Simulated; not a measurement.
# Zr3S2: a relaxation

The task: find the equilibrium cell of Zr3S2.

Method: DFT r2SCAN, scalar-relativistic, plane waves, PAW.

**1. The structure to begin with**

Symmetry: R32, No. 155, trigonal system. Conventional cell: a = 5.805 Å, b = 5.805 Å, c = 10.463 Å, α = 90.00°, β = 90.00°, γ = 120.00°. Around Zr (site symmetry 2) lie 4 S at 2.61 to 2.62 Å. Around S (site symmetry 3) lie 6 Zr at 2.61 to 2.62 Å.

As a file:

```
Zr S
1.0
     2.90254    1.67578    3.48777
    -2.90254    1.67578    3.48777
     0.00000   -3.35156    3.48777
Zr S
3 2
Direct
  0.16127 0.83873 0.50000
  0.50000 0.16127 0.83873
  0.83873 0.50000 0.16127
  0.33498 0.33498 0.33498
  0.66502 0.66502 0.66502
```

The structure comes from the Materials Project (structure only).

**2. Quick check of gap, pressure and forces**

File input.yaml:

```yaml
crystal:
  lattice:
    - [2.9025379727, 1.6757810799, 3.4877732718]
    - [-2.9025379727, 1.6757810799, 3.4877732718]
    - [0.0, -3.3515621597, 3.4877732718]
  atoms:
    - { symbol: Zr, position: [0.161273, 0.838727, 0.5] }
    - { symbol: Zr, position: [0.5, 0.161273, 0.838727] }
    - { symbol: Zr, position: [0.838727, 0.5, 0.161273] }
    - { symbol: S, position: [0.334977, 0.334977, 0.334977] }
    - { symbol: S, position: [0.665023, 0.665023, 0.665023] }
basis:
  ecutwfc: 500
kpoints:
  mp_grid: { grid: [6, 6, 6] }
hamiltonian:
  xc: r2scan
scf:
  occupations: { method: gaussian, width: 0.1 }
output:
  forces: true
  stress: true
  eigenvalues: true
```

Started as:

```bash
$ dft run input.yaml --threads 1 --pin off --max-ram 2560MiB --backend cpu --events-out ev --progress --plain --runs-dir out
```

The program printed:

```text
[... 36 lines left out ...]
SCF 1 converged in 8 iterations: F = -14402.875065 eV  dr2 = 9.53e-9
SCF converged after 8 iterations
Free energy (F): -14402.875065 eV
Harris-Foulkes:  -14402.875065 eV  (|F-HF|=1.15e-10)
Internal energy: -14402.866503 eV  (E = F + TS)
E sigma→0 (E₀):  -14402.870784 eV
Entropy (-TS):   -0.008562 eV (-1.712 meV/atom)
Fermi energy:    12.827674 eV
--- Per-component energies (eV) ---
  E_band       = -329.550927
  E_kinetic    = 1217.025497
  E_local      = -2251.270255  (includes V_loc(G=0)·N_el)
  E_nonlocal   = 293.782966
  E_hartree    = 721.605474
  E_xc         = -653.186412
  E_vxc        = -825.288789  (∫ρ·V_xc dr)
  E_paw        = -10131.927396  (= ΣΔE_a)
  E_vpaw       = -252.857398  (= ΣTr[D̂ρ^β])
  E_aug_tail   = 0.000029  (compensation charges beyond the density's cutoff)
  E_vtau       = 45.846676  (kinetic-family band-sum trace: ∫τ·v_τ [+ j·A + Jᵃ·Aᵃ] dr)
  E_ewald      = -3598.182649
  E_core_change = -0.713758  (= ΣΔE_core)
  E_smearing   = -0.008562  (= −TS)
  E_closure    = 0.000000  (closes the sum)
  Σ components = -14402.875065   (vs F -14402.875065, Δ=0.00e0)
--- Forces (eV/Å), atoms counted from 1 ---
  atom   1  Zr     0.07599799     0.00000000     0.00000000
  atom   2  Zr    -0.03799899     0.06581619    -0.00000000
  atom   3  Zr    -0.03799899    -0.06581619     0.00000000
  atom   4  S      0.00000000     0.00000000     0.05015137
  atom   5  S      0.00000000    -0.00000000    -0.05015137
  max |Σ_I F_I| component: 2.78e-17 eV/Å
--- Stress (GPa, compression-positive) ---
       -1.070182       0.000000       0.000000
        0.000000      -1.070182       0.000000
        0.000000       0.000000      -0.234634
  P = ⅓ Tr σ = -0.7917 GPa (-7.917 kbar)
--- Band table (eV; the first three rows and the last of 32) ---
  k-point 0: bands = ["-38.0276", "-37.9426", "-37.9426", "-15.4982", "-15.4982", "-15.4931", "-15.4766", "-15.4270", "-15.4270", "-15.3528", "-15.0742", "-15.0742", "-2.9424", "-1.6894", "6.5922", "6.5922", "6.8816", "8.2652", "8.4634", "8.4634", "10.0557", "11.0000", "12.8904", "12.8904", "13.6366", "13.6366", "14.9453", "15.8374", "15.8374"]
  k-point 1: bands = ["-38.0214", "-37.9489", "-37.9422", "-15.5553", "-15.5412", "-15.5148", "-15.4513", "-15.3921", "-15.3507", "-15.3192", "-15.1252", "-15.0850", "-2.8212", "-1.7248", "6.4552", "6.7383", "6.9628", "7.9729", "8.2778", "8.5562", "10.3739", "11.2716", "12.6235", "12.7552", "13.2651", "13.8755", "14.5474", "15.5167", "15.8590"]
  k-point 2: bands = ["-38.0050", "-37.9630", "-37.9443", "-15.5911", "-15.5778", "-15.5177", "-15.4257", "-15.3865", "-15.2927", "-15.2442", "-15.2090", "-15.1163", "-2.5230", "-1.8491", "6.5612", "6.6681", "6.9735", "7.6376", "8.0298", "8.7121", "10.9723", "11.6632", "12.2850", "12.3461", "12.8308", "14.0783", "14.3463", "14.9857", "15.7584"]
  k-point 31: bands = ["-38.0066", "-37.9520", "-37.9520", "-15.7629", "-15.5315", "-15.4637", "-15.4637", "-15.4466", "-15.3467", "-15.3467", "-15.0506", "-15.0506", "-1.8171", "-1.5920", "5.4302", "6.7182", "6.7182", "7.5666", "8.2337", "8.2337", "11.9788", "12.3974", "12.6618", "12.6618", "13.2574", "13.2574", "14.0662", "14.0662", "15.2475"]
```

Run time: 36 s. Hardware: 1 thread of Intel Xeon at 2.50GHz (Skylake/Cascade Lake), shared host; peak memory 0.56 GiB.

Read-out: pressure -0.8 GPa, largest force 0.08 eV/Å, gap on this mesh none (metal). The gap decides the next run's mesh: 12×12×12 points.

**3. Relaxing cell and atoms**

Changes to input.yaml since step 2:

```diff
@@ -14,3 +14,3 @@
 kpoints:
-  mp_grid: { grid: [6, 6, 6] }
+  mp_grid: { grid: [12, 12, 12] }
 hamiltonian:
@@ -23 +23,10 @@
   eigenvalues: true
+  write_density: true
+  write_potential: true
+  elf: true
+  volumetric_format: npy
+relax:
+  adjacent_minimum: "off"
+  f_tol: 0.005
+  max_steps: 80
+  cell: { stress_tol: 0.05 }
```

Started as:

```bash
$ dft run input.yaml --threads 1 --pin off --max-ram 2560MiB --backend cpu --events-out ev --progress --plain --runs-dir out
```

The program printed:

```text
Warning: RAYON_NUM_THREADS=1 ignored (pool sized by the plan → 1); use --threads N
Engine: dft, x86_64-unknown-linux-gnu
Pseudopotentials: kind: paw
Pseudopotential: Zr, paw, valence charge 12, recommended cutoff 500 eV (meta_gga), Zr.paw
Pseudopotential: S, paw, valence charge 6, recommended cutoff 500 eV (meta_gga), S.paw
Functional definition: r2SCAN
  parameter k0 = 0.174
  parameter k1 = 0.065
  parameter a1 = 4.9479
  exchange = r2scan_x(k0 = k0, k1 = k1, a1 = a1)
  correlation = r2scan_c
Crystal: 5 atoms, lattice volume = 101.788 Å³
Basis set: ecut = 500 eV, 2593 PW (Γ), exchange–correlation on 144×144×144 points (64 copies of the dense FFT grid, shifted against one another)
Bands: 29, of which v1, the nominal top of the filled ones, is band 24 counted from 1 (23 counted from 0)
Symmetry: 6 space group operations
Space group: R32 (ITA 155), of the structure as read, at distance tolerance 4.7e-5 Å
k-points: 189 of 1728 (time reversal used)
Non-local potential: Zr, projectors of the file, l = 0: 3, l = 1: 2, l = 2: 2, l = 3: 2
Non-local potential: S, projectors of the file, l = 0: 2, l = 1: 2, l = 2: 2
PAW form: soft (Blöchl's): semilocal exchange-correlation on the pseudo side does not see the compensation charge
PAW frozen core: Zr, regenerated for the run's functional (the file was generated under x = pbe(κ = 0.804, μ = 0.2195149727645171), c = pbe(β = 0.06672455060314922))
PAW frozen core: S, regenerated for the run's functional (the file was generated under x = pbe(κ = 0.804, μ = 0.2195149727645171), c = pbe(β = 0.06672455060314922))
PAW one-centre angular grid: Zr, 590 points (default); XC on 160 Gauss nodes
PAW one-centre angular grid: S, 302 points (default); XC on 160 Gauss nodes
Initial density: superposition of atomic densities (neutral atoms: chi_scale 0, normalization atom), corrected by the library's trained network
Initial wavefunctions: pseudopotential atomic-orbital guess
Functional: x = r2scan, c = r2scan; τ floored in thin density (d = 2e-4 eV/Å³)
SCF iter   1: F=—  HF=-14402.720056 eV  |F-HF|=—  |Δ(HF+E_count)|=         —  Δρ=1.03e-2  dr2=1.38e-1  dr2_τ=4.65e-2  ethr=1.77e-3  ⟨swp⟩=5.6  Hψ=23232  notcnv=0
preconditioner: auto → Kerker (q_TF=auto, 2.407 Å⁻¹)  [metal: Δε(μ)=0.011 eV  Ē_g=7.119 eV  σ=0.100 eV  W_gap=0.06  n_scr=20 (ndim 8)  ℏωp=18.0 eV  f_vac=0.000  D(μ)=1.87/eV (n_scr^D=14)]
SCF iter   2: F=—  HF=-14402.870531 eV  |F-HF|=—  |Δ(HF+E_count)|=   1.50e-1  Δρ=6.42e-3  dr2=5.07e-2  dr2_τ=1.35e-3  ethr=2.88e-4  ⟨swp⟩=3.0  Hψ=12441  notcnv=0  defer=33
SCF iter   3: F=—  HF=-14402.873596 eV  |F-HF|=—  |Δ(HF+E_count)|=   3.06e-3  Δρ=1.44e-3  dr2=2.53e-3  dr2_τ=1.94e-4  ethr=1.06e-4  ⟨swp⟩=3.0  Hψ=10736  notcnv=0  defer=33
SCF iter   4: F=—  HF=-14402.874077 eV  |F-HF|=—  |Δ(HF+E_count)|=   4.81e-4  Δρ=5.92e-4  dr2=4.85e-4  dr2_τ=2.36e-5  ethr=5.28e-6  ⟨swp⟩=2.0  Hψ=7726  notcnv=0  defer=33
SCF iter   5: F=—  HF=-14402.874334 eV  |F-HF|=—  |Δ(HF+E_count)|=   2.56e-4  Δρ=1.71e-4  dr2=4.41e-5  dr2_τ=1.08e-6  ethr=1.01e-6  ⟨swp⟩=2.0  Hψ=7332  notcnv=0  defer=33
SCF iter   6: F=—  HF=-14402.874362 eV  |F-HF|=—  |Δ(HF+E_count)|=   2.81e-5  Δρ=3.09e-5  dr2=1.83e-6  dr2_τ=1.97e-8  ethr=9.20e-8  ⟨swp⟩=2.2  Hψ=7968  notcnv=0  defer=33
SCF iter   7: F=—  HF=-14402.874363 eV  |F-HF|=—  |Δ(HF+E_count)|=   1.10e-6  Δρ=7.16e-6  dr2=1.02e-7  dr2_τ=2.21e-9  ethr=3.81e-9  ⟨swp⟩=2.3  Hψ=8646  notcnv=0  defer=33
SCF iter   8: F=-14402.874363 eV  HF=-14402.874363 eV  |F-HF|=3.64e-11  |Δ(HF+E_count)|=   3.51e-8  Δρ=2.32e-6  dr2=9.19e-9  dr2_τ=2.05e-10  ethr=2.08e-10  ⟨swp⟩=10.4  Hψ=35040  notcnv=0
SCF 1 converged in 8 iterations: F = -14402.874363 eV  dr2 = 9.19e-9
relax step   1: F+E_penalty+E_count = -14402.87436284 eV  Δ(F+E_penalty+E_count) = +0.000e0 eV  max|allowed force component| = 8.830e-2 eV/Å  Δτ_max = 0.0000 Å  P = -0.785 GPa  Ω = 101.788 Å³  (8 SCF iters, dr2 threshold 1.00e-7 eV, accepted)
Crystal: 5 atoms, lattice volume = 100.272 Å³
Basis set: ecut = 500 eV, 2557 PW (Γ), exchange–correlation on 144×144×144 points (64 copies of the dense FFT grid, shifted against one another)
Initial density: handed on by an earlier stage of this run
Initial wavefunctions: those handed on with the density
iter 1 solved again at ethr=2.00e-5 eV; its pass at ethr=3.10e-3 eV (dr2=9.61e-3 eV) is discarded
SCF iter   1: F=—  HF=-14402.828649 eV  |F-HF|=—  |Δ(HF+E_count)|=         —  Δρ=2.37e-3  dr2=9.91e-3  dr2_τ=5.53e-2  ethr=2.00e-5  ⟨swp⟩=1.3  Hψ=30782  notcnv=0
preconditioner: auto → Kerker (q_TF=auto, 2.413 Å⁻¹)  [metal: Δε(μ)=0.009 eV  Ē_g=7.035 eV  σ=0.100 eV  W_gap=0.05  n_scr=20 (ndim 8)  ℏωp=18.2 eV  f_vac=0.000  D(μ)=1.79/eV (n_scr^D=14)]
SCF iter   2: F=—  HF=-14402.868448 eV  |F-HF|=—  |Δ(HF+E_count)|=   3.98e-2  Δρ=1.33e-3  dr2=3.17e-3  dr2_τ=6.62e-5  ethr=2.00e-5  ⟨swp⟩=2.0  Hψ=10032  notcnv=0
SCF iter   3: F=—  HF=-14402.867942 eV  |F-HF|=—  |Δ(HF+E_count)|=   5.05e-4  Δρ=4.02e-4  dr2=3.34e-4  dr2_τ=2.28e-5  ethr=6.59e-6  ⟨swp⟩=2.0  Hψ=7336  notcnv=0
SCF iter   4: F=—  HF=-14402.867936 eV  |F-HF|=—  |Δ(HF+E_count)|=   6.37e-6  Δρ=2.15e-4  dr2=6.29e-5  dr2_τ=2.17e-6  ethr=6.96e-7  ⟨swp⟩=2.2  Hψ=7215  notcnv=0
SCF iter   5: F=—  HF=-14402.867945 eV  |F-HF|=—  |Δ(HF+E_count)|=   8.80e-6  Δρ=4.13e-5  dr2=1.97e-6  dr2_τ=1.23e-7  ethr=1.31e-7  ⟨swp⟩=2.0  Hψ=7754  notcnv=0
SCF iter   6: F=-14402.867946 eV  HF=-14402.867946 eV  |F-HF|=5.18e-8  |Δ(HF+E_count)|=   1.26e-6  Δρ=1.19e-5  dr2=2.63e-7  dr2_τ=8.94e-9  ethr=1.04e-9  ⟨swp⟩=11.9  Hψ=43570  notcnv=0
SCF 2 converged in 6 iterations: F = -14402.867946 eV  dr2 = 2.63e-7
relax step   2: F+E_penalty+E_count = -14402.86794618 eV  Δ(F+E_penalty+E_count) = +6.417e-3 eV  max|allowed force component| = 1.601e-1 eV/Å  Δτ_max = 0.0156 Å  P = +1.233 GPa  Ω = 100.272 Å³  energy of the carried Pulay correction = +5.765e-4 eV  (6 SCF iters, dr2 threshold 5.00e-7 eV, rejected (line search))
Crystal: 5 atoms, lattice volume = 101.195 Å³
Basis set: ecut = 500 eV, 2587 PW (Γ), exchange–correlation on 144×144×144 points (64 copies of the dense FFT grid, shifted against one another)
iter 1 solved again at ethr=1.04e-5 eV; its pass at ethr=3.10e-3 eV (dr2=4.98e-3 eV) is discarded
SCF iter   1: F=—  HF=-14402.859205 eV  |F-HF|=—  |Δ(HF+E_count)|=         —  Δρ=1.70e-3  dr2=5.01e-3  dr2_τ=2.79e-2  ethr=1.04e-5  ⟨swp⟩=1.2  Hψ=30533  notcnv=0
preconditioner: auto → Kerker (q_TF=auto, 2.409 Å⁻¹)  [metal: Δε(μ)=0.017 eV  Ē_g=7.012 eV  σ=0.100 eV  W_gap=0.09  n_scr=20 (ndim 8)  ℏωp=18.1 eV  f_vac=0.000  D(μ)=1.89/eV (n_scr^D=14)]
SCF iter   2: F=—  HF=-14402.877731 eV  |F-HF|=—  |Δ(HF+E_count)|=   1.85e-2  Δρ=8.96e-4  dr2=1.40e-3  dr2_τ=3.27e-5  ethr=1.04e-5  ⟨swp⟩=2.0  Hψ=10033  notcnv=0
SCF iter   3: F=—  HF=-14402.877544 eV  |F-HF|=—  |Δ(HF+E_count)|=   1.87e-4  Δρ=2.85e-4  dr2=1.83e-4  dr2_τ=7.41e-6  ethr=2.91e-6  ⟨swp⟩=2.0  Hψ=7208  notcnv=0
SCF iter   4: F=—  HF=-14402.877524 eV  |F-HF|=—  |Δ(HF+E_count)|=   2.01e-5  Δρ=1.46e-4  dr2=3.31e-5  dr2_τ=8.34e-7  ethr=3.81e-7  ⟨swp⟩=2.2  Hψ=7225  notcnv=0
SCF iter   5: F=—  HF=-14402.877525 eV  |F-HF|=—  |Δ(HF+E_count)|=   1.24e-6  Δρ=2.81e-5  dr2=9.74e-7  dr2_τ=5.22e-8  ethr=6.89e-8  ⟨swp⟩=2.0  Hψ=7639  notcnv=0
SCF iter   6: F=—  HF=-14402.877527 eV  |F-HF|=—  |Δ(HF+E_count)|=   1.21e-6  Δρ=7.74e-6  dr2=1.18e-7  dr2_τ=4.74e-9  ethr=2.03e-9  ⟨swp⟩=2.2  Hψ=8025  notcnv=0
SCF iter   7: F=—  HF=-14402.877527 eV  |F-HF|=—  |Δ(HF+E_count)|=   4.11e-8  Δρ=2.51e-6  dr2=6.78e-9  dr2_τ=3.46e-10  ethr=2.45e-10  ⟨swp⟩=2.8  Hψ=10086  notcnv=0
SCF iter   8: F=—  HF=-14402.877527 eV  |F-HF|=—  |Δ(HF+E_count)|=   4.25e-9  Δρ=7.35e-7  dr2=6.53e-10  dr2_τ=2.22e-11  ethr=1.41e-11  ⟨swp⟩=2.0  Hψ=7557  notcnv=0
SCF iter   9: F=—  HF=-14402.877527 eV  |F-HF|=—  |Δ(HF+E_count)|=  3.75e-10  Δρ=2.75e-7  dr2=8.68e-11  dr2_τ=3.82e-12  ethr=1.36e-12  ⟨swp⟩=2.1  Hψ=7835  notcnv=0
SCF iter  10: F=-14402.877527 eV  HF=-14402.877527 eV  |F-HF|=5.46e-12  |Δ(HF+E_count)|=  2.00e-11  Δρ=3.59e-8  dr2=1.29e-12  dr2_τ=7.20e-14  ethr=1.00e-12  ⟨swp⟩=6.0  Hψ=26438  notcnv=0
SCF 3 converged in 10 iterations: F = -14402.877527 eV  dr2 = 1.29e-12
relax step   3: F+E_penalty+E_count = -14402.87752675 eV  Δ(F+E_penalty+E_count) = -3.164e-3 eV  max|allowed force component| = 2.602e-2 eV/Å  Δτ_max = 0.0043 Å  P = -0.038 GPa  Ω = 101.195 Å³  energy of the carried Pulay correction = +2.243e-4 eV  (10 SCF iters, accepted)
Crystal: 5 atoms, lattice volume = 101.160 Å³
Basis set: ecut = 500 eV, 2581 PW (Γ), exchange–correlation on 144×144×144 points (64 copies of the dense FFT grid, shifted against one another)
iter 1 solved again at ethr=1.91e-8 eV; its pass at ethr=3.10e-3 eV (dr2=9.19e-6 eV) is discarded
SCF iter   1: F=—  HF=-14402.877578 eV  |F-HF|=—  |Δ(HF+E_count)|=         —  Δρ=1.11e-4  dr2=8.57e-6  dr2_τ=7.03e-5  ethr=1.91e-8  ⟨swp⟩=3.6  Hψ=30866  notcnv=0
preconditioner: auto → Kerker (q_TF=auto, 2.410 Å⁻¹)  [metal: Δε(μ)=0.006 eV  Ē_g=7.011 eV  σ=0.100 eV  W_gap=0.03  n_scr=20 (ndim 8)  ℏωp=18.1 eV  f_vac=0.000  D(μ)=1.84/eV (n_scr^D=14)]
Step cancelled. What follows is not a result of the run: it is the report of the last solve that finished, which converged after 10 SCF iterations.
Free energy (F): -14402.877527 eV
Harris-Foulkes:  -14402.877527 eV  (|F-HF|=5.46e-12)
Internal energy: -14402.868352 eV  (E = F + TS)
E sigma→0 (E₀):  -14402.872939 eV
Entropy (-TS):   -0.009175 eV (-1.835 meV/atom)
Fermi energy:    12.920401 eV
--- Per-component energies (eV) ---
  E_band       = -325.239535
  E_kinetic    = 1217.882680
  E_local      = -2243.360040  (includes V_loc(G=0)·N_el)
  E_nonlocal   = 293.813896
  E_hartree    = 719.605850
  E_xc         = -653.506237
  E_vxc        = -825.754492  (∫ρ·V_xc dr)
  E_paw        = -10131.967163  (= ΣΔE_a)
  E_vpaw       = -252.900674  (= ΣTr[D̂ρ^β])
  E_aug_tail   = 0.000027  (compensation charges beyond the density's cutoff)
  E_vtau       = 45.867354  (kinetic-family band-sum trace: ∫τ·v_τ [+ j·A + Jᵃ·Aᵃ] dr)
  E_ewald      = -3604.623607
  E_core_change = -0.713758  (= ΣΔE_core)
  E_smearing   = -0.009175  (= −TS)
  E_closure    = 0.000000  (closes the sum)
  Σ components = -14402.877527   (vs F -14402.877527, Δ=0.00e0)
--- Forces (eV/Å), atoms counted from 1 ---
  atom   1  Zr     0.01096612    -0.00000000    -0.00000000
  atom   2  Zr    -0.00548306     0.00949693    -0.00000000
  atom   3  Zr    -0.00548306    -0.00949693     0.00000000
  atom   4  S     -0.00000000     0.00000000     0.02601644
  atom   5  S     -0.00000000    -0.00000000    -0.02601644
  max |Σ_I F_I| component: 2.86e-16 eV/Å
--- Stress (GPa, compression-positive) ---
       -0.091054      -0.000000      -0.000000
       -0.000000      -0.091054      -0.000000
       -0.000000      -0.000000      -0.114573
  P = ⅓ Tr σ = -0.0989 GPa (-0.989 kbar)
--- Band table (eV; the first three rows and the last of 189) ---
  k-point 0: bands = ["-37.9242", "-37.8361", "-37.8361", "-15.3964", "-15.3964", "-15.3950", "-15.3843", "-15.3276", "-15.3276", "-15.2548", "-14.9632", "-14.9632", "-2.8766", "-1.6117", "6.6623", "6.6623", "6.9693", "8.3255", "8.5562", "8.5562", "10.1229", "11.0914", "12.9751", "12.9751", "13.7233", "13.7233", "15.0169", "15.9419", "15.9419"]
  k-point 1: bands = ["-37.9226", "-37.8384", "-37.8354", "-15.4299", "-15.4155", "-15.3986", "-15.3675", "-15.3127", "-15.2968", "-15.2480", "-14.9770", "-14.9659", "-2.8448", "-1.6202", "6.5695", "6.7540", "7.0008", "8.2400", "8.4567", "8.6194", "10.2149", "11.1708", "12.8831", "12.9504", "13.5709", "13.8331", "14.8921", "15.8430", "16.0154"]
  k-point 2: bands = ["-37.9178", "-37.8426", "-37.8359", "-15.4579", "-15.4484", "-15.4144", "-15.3491", "-15.2939", "-15.2505", "-15.2171", "-15.0163", "-14.9744", "-2.7538", "-1.6472", "6.5246", "6.8115", "7.0468", "8.0373", "8.3625", "8.6532", "10.4416", "11.3664", "12.7053", "12.8353", "13.3536", "13.9609", "14.6338", "15.6228", "15.9687"]
  k-point 188: bands = ["-37.9036", "-37.8453", "-37.8453", "-15.6665", "-15.4396", "-15.3659", "-15.3659", "-15.3453", "-15.2451", "-15.2451", "-14.9399", "-14.9399", "-1.7448", "-1.4956", "5.4953", "6.7848", "6.7848", "7.6094", "8.3262", "8.3262", "12.0537", "12.4625", "12.7483", "12.7483", "13.3531", "13.3531", "14.1626", "14.1626", "15.2951"]
End of that report.
Error: SIGTERM received: cancelled by the caller after 1 completed SCF iterations
```

Wall time 12 min (1 thread of Intel Xeon at 2.50GHz (Skylake/Cascade Lake), shared host).

Time ran out before the run ended; nothing from it is used below.

**4. What came out**

| quantity | value |
| --- | --- |
| probe | converged |
| relax | timeout |
| probe: pressure, largest force, gap | -0.8 GPa, 0.08 eV/Å, none (metal) |

Only the probe's values stand, at the starting geometry and on a coarse mesh.
